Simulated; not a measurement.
# GeH4 (singlet): wave-function methods side by side at distance Ge1–H2 = 2.471 Å, 6-31G, part 2 of 2

Gaussian basis; 6-31G, core rule «outside noble gas», up to 14 orbitals frozen. The steps go on from the part before.

**13. CASSCF and MRCISD+Q, 8 electrons in 8 orbitals**

in.yaml reads:

```yaml
crystal:
  periodic: [false, false, false]
  atoms:
    - {symbol: Ge, position_ang: [-0.007097, -0.007120, -0.007111]}
    - {symbol: H, position_ang: [1.417067, 1.421673, 1.419827]}
    - {symbol: H, position_ang: [-0.894983, -0.891140, 0.878551]}
    - {symbol: H, position_ang: [-0.890922, 0.877393, -0.896335]}
    - {symbol: H, position_ang: [0.880290, -0.894811, -0.889595]}
basis:
  gaussian: {orbitals: 6-31G}
correlation: {method: fic_mrcisd_q, electrons: outside_noble_gas, active_space: {window: {electrons: 8, orbitals: 8}, shells: [{species: Ge, l: s, shell: 4}, {species: Ge, l: p, shell: 4}, {species: H, l: s, shell: 1}]}}
```

Launch:

```sh
> dft run in.yaml --threads 1 --pin off --events-out ev --progress --plain --max-ram 4096MiB --backend cpu
```

The log of the run (excerpt; [...] marks lines left out):

```text
Functional definition: HF
  name "HF"
  cite "Fock, Z. Phys. 61, 126 (1930) doi:10.1007/BF01340294"
  parent pbe
[...]
667 factors; integrals over basis functions are off by at most 7.3e-8 eV
[...]
mean field -56523.91919011 eV, -2077.2157169479 hartree, gradient 1.7e-6 eV, S^2 0.000000; 0 other end points of the search recorded, 0 dependent functions left out; unrestricted orbitals would lower it
reference -56523.91919011 eV, -2077.2157169479 hartree; 18, 18 occupied and 19, 19 virtual orbitals, 667 factors
state -56526.39304532 eV, -2077.3066294502 hartree
contracted CI cycle   1: correlation 0.00000000 eV, 0.0000000000 hartree, residual 5.68e0 eV
contracted CI cycle   2: correlation -0.52428347 eV, -0.0192670623 hartree, residual 1.36e0 eV
contracted CI cycle   3: correlation -0.55371244 eV, -0.0203485568 hartree, residual 3.10e-1 eV
contracted CI cycle   4: correlation -0.55517533 eV, -0.0204023169 hartree, residual 7.81e-2 eV
contracted CI cycle   5: correlation -0.55527297 eV, -0.0204059054 hartree, residual 1.79e-2 eV
contracted CI cycle   6: correlation -0.55527853 eV, -0.0204061094 hartree, residual 4.41e-3 eV
contracted CI cycle   7: correlation -0.55527883 eV, -0.0204061206 hartree, residual 9.44e-4 eV
state -56526.39304532 eV, -2077.3066294502 hartree; corrected -56526.95551692 eV, -2077.3272999001 hartree
Total energy: -56526.95551692 eV, -2077.3272999001 hartree
Checks for a lower state left out: starts, orbital_swaps
```

Wall time 3.4 s (1 thread of AMD EPYC 7R13, shared host).

From the report: 2,500 determinants; active occupations 1.98, 1.97, 1.97, 1.82, 0.18, 0.03, 0.02, 0.02.

**14. CASSCF and NEVPT2, 8 electrons in 8 orbitals**

Changes to in.yaml since step 13:

```diff
@@ -10,2 +10,2 @@
   gaussian: {orbitals: 6-31G}
-correlation: {method: fic_mrcisd_q, electrons: outside_noble_gas, active_space: {window: {electrons: 8, orbitals: 8}, shells: [{species: Ge, l: s, shell: 4}, {species: Ge, l: p, shell: 4}, {species: H, l: s, shell: 1}]}}
+correlation: {method: sc_nevpt2, electrons: outside_noble_gas, active_space: {window: {electrons: 8, orbitals: 8}, shells: [{species: Ge, l: s, shell: 4}, {species: Ge, l: p, shell: 4}, {species: H, l: s, shell: 1}]}}
```

Launched as before.

The log of the run:

```text
Functional definition: HF
  name "HF"
  cite "Fock, Z. Phys. 61, 126 (1930) doi:10.1007/BF01340294"
  parent pbe
  exchange = exact_x
  correlation = 0
667 factors; integrals over basis functions are off by at most 7.3e-8 eV
mean field evaluation 1: about -56523.5266 eV, gradient 8.8e0 eV
mean field evaluation 2: about -56523.5483 eV, gradient 8.9e0 eV
mean field evaluation 4: about -56523.9148 eV, gradient 1.4e0 eV
mean field evaluation 8: about -56523.9192 eV, gradient 3.4e-4 eV
mean field -56523.91919011 eV, -2077.2157169479 hartree, gradient 1.7e-6 eV, S^2 0.000000; 0 other end points of the search recorded, 0 dependent functions left out; unrestricted orbitals would lower it
reference -56523.91919011 eV, -2077.2157169479 hartree; 18, 18 occupied and 19, 19 virtual orbitals, 667 factors
state -56526.39304532 eV, -2077.3066294502 hartree
state -56526.39304532 eV, -2077.3066294502 hartree; corrected -56526.80806181 eV, -2077.3218810250 hartree
Total energy: -56526.80806181 eV, -2077.3218810250 hartree
Checks for a lower state left out: starts, orbital_swaps
```

It took 2.5 s on 1 thread of AMD EPYC 7R13, shared host.

From the report: 2,500 determinants; active occupations 1.98, 1.97, 1.97, 1.82, 0.18, 0.03, 0.02, 0.02.

**15. Full CI**

Changes to in.yaml since step 14:

```diff
@@ -10,2 +10,2 @@
   gaussian: {orbitals: 6-31G}
-correlation: {method: sc_nevpt2, electrons: outside_noble_gas, active_space: {window: {electrons: 8, orbitals: 8}, shells: [{species: Ge, l: s, shell: 4}, {species: Ge, l: p, shell: 4}, {species: H, l: s, shell: 1}]}}
+correlation: {method: fci, electrons: outside_noble_gas}
```

Launch:

```sh
> dft run in.yaml --threads 2 --pin off --events-out ev --progress --plain --max-ram 24576MiB --backend cuda --devices 0, --max-vram 18GiB
```

The log of the run:

```text
Functional definition: HF
  name "HF"
  cite "Fock, Z. Phys. 61, 126 (1930) doi:10.1007/BF01340294"
  parent pbe
  exchange = exact_x
  correlation = 0
667 factors; integrals over basis functions are off by at most 7.3e-8 eV
mean field evaluation 1: about -56523.5266 eV, gradient 8.8e0 eV
mean field evaluation 2: about -56523.5483 eV, gradient 8.9e0 eV
mean field evaluation 4: about -56523.9145 eV, gradient 1.4e0 eV
mean field evaluation 8: about -56523.9192 eV, gradient 3.3e-4 eV
mean field -56523.91919011 eV, -2077.2157169479 hartree, gradient 1.7e-6 eV, S^2 0.000000; 0 other end points of the search recorded, 0 dependent functions left out; unrestricted orbitals would lower it
14 core orbitals not correlated: weight in the atoms' cores, before any rotation towards them, 0.999 or more for the frozen orbitals, at most 0.001 for the correlated occupied ones
reference -56523.91919011 eV, -2077.2157169479 hartree; 4, 4 occupied and 19, 19 virtual orbitals, 667 factors
state -56526.96383703 eV, -2077.3276056585 hartree
Total energy: -56526.96383703 eV, -2077.3276056585 hartree
```

Run time: 12 s. Hardware: 1 × H100 (card shared with other runs) with 2 threads of AMD EPYC 7R13, shared host; peak host memory 0.77 GiB.

From the report: 39,205,625 determinants, symmetry A'.

**16. Natural occupations**

Natural occupations of the FCI state about the gap (report; correlated orbitals 1 to 10): 1.977, 1.962, 1.962, 1.818, 0.181, 0.032, 0.025, 0.025, 0.004, 0.004. The count of effectively unpaired electrons, Σ n²(2 − n)², is 0.24; a single determinant of this spin has 0.

**17. Misses and costs**

The yardstick is full CI for this spin, exact in this basis with these frozen cores. Rows without a time come out of other runs: HF, MP2 and CCSD of CCSD(T), CCSDT of CCSDT(Q), CASSCF and MRCISD of the multireference runs. The times of RCCSD(T), UCCSD(T) include forces.

Differences are taken before rounding.

```tsv
method	energy from the lowest RHF (meV)	from FCI (meV)	time
RHF	0.0	+3044.9	
UHF	-349.2	+2695.8	
RMP2	-1974.2	+1070.7	
UMP2	-1849.1	+1195.8	
CISD	-2770.4	+274.5	0.52 s
RCCSD	-2966.0	+79.0	
UCCSD	-2950.3	+94.6	
RCCSD(T)	-3023.5	+21.4	0.77 s
UCCSD(T)	-3010.3	+34.6	1.9 s
BCCD(T)	-3023.2	+21.8	0.64 s
RCCSDT	-3042.4	+2.6	
UCCSDT	-3040.4	+4.6	
RCCSDT(Q)	-3044.3	+0.6	1.2 s
UCCSDT(Q)	-3043.0	+2.0	5.5 s
RCCSDTQ	-3044.9	0.0	13 s (GPU)
UCCSDTQ	-3043.6	+1.4	23 s (GPU)
CASSCF pair	-1107.5	+1937.4	
NEVPT2 pair	-2477.8	+567.1	0.82 s
MRCISD pair	-2957.2	+87.7	
MRCISD+Q pair	-3050.6	-5.6	0.76 s
CASSCF valence	-2474.1	+570.8	
NEVPT2 valence	-2889.2	+155.8	2.5 s
MRCISD valence	-3029.4	+15.5	
MRCISD+Q valence	-3036.6	+8.3	3.4 s
FCI	-3044.9	0	12 s (GPU)
```

Some runs used a GPU and others CPU threads alone; cost is compared among the CPU runs only.

Among the levels timed on like hardware, those that no quicker one beats, quickest first: CISD (0.52 s, +274.5 meV); BCCD(T) (0.64 s, +21.8 meV); MRCISD+Q pair (0.76 s, -5.6 meV); RCCSDT(Q) (1.2 s, +0.6 meV).

**18. What came out**

This closing draws on all 2 parts.

| quantity | value |
| --- | --- |
| FCI below the RHF energy | -3.0449 eV |
| RMP2 from FCI | +1070.7 meV |
| UMP2 from FCI | +1195.8 meV |
| RCCSD from FCI | +79.0 meV |
| RCCSD(T) from FCI | +21.4 meV |
| UCCSD(T) from FCI | +34.6 meV |
| RCCSDT(Q) from FCI | +0.6 meV |
| UCCSDT(Q) from FCI | +2.0 meV |
| NEVPT2 pair from FCI | +567.1 meV |
| MRCISD+Q pair from FCI | -5.6 meV |
| NEVPT2 valence from FCI | +155.8 meV |
| levels within 1 kcal/mol (43 meV) | RCCSD(T), UCCSD(T), BCCD(T), RCCSDT, UCCSDT, RCCSDT(Q), UCCSDT(Q), RCCSDTQ, UCCSDTQ, MRCISD+Q pair, MRCISD valence, MRCISD+Q valence |
| T1 diagnostic | 0.020 |
| effectively unpaired electrons | 0.24 |

**Reading.** RCCSD(T) lands +21.4 meV from the yardstick (0.7 % of the correlation energy). MRCISD+Q pair falls below full CI: the +Q correction isn't variational, and the cores differ from full CI's. The occupations show some static correlation. Of the multireference levels listed MRCISD+Q pair comes nearest in total energy (-5.6 meV), which doesn't show that its space is the better one. These misses are within one basis, not against nature.

RCCSDT(Q) reaches 0.6 meV from the reference in 1.2 s; the quickest level in the cost chart, CISD, takes 0.52 s and misses by 274.5 meV.
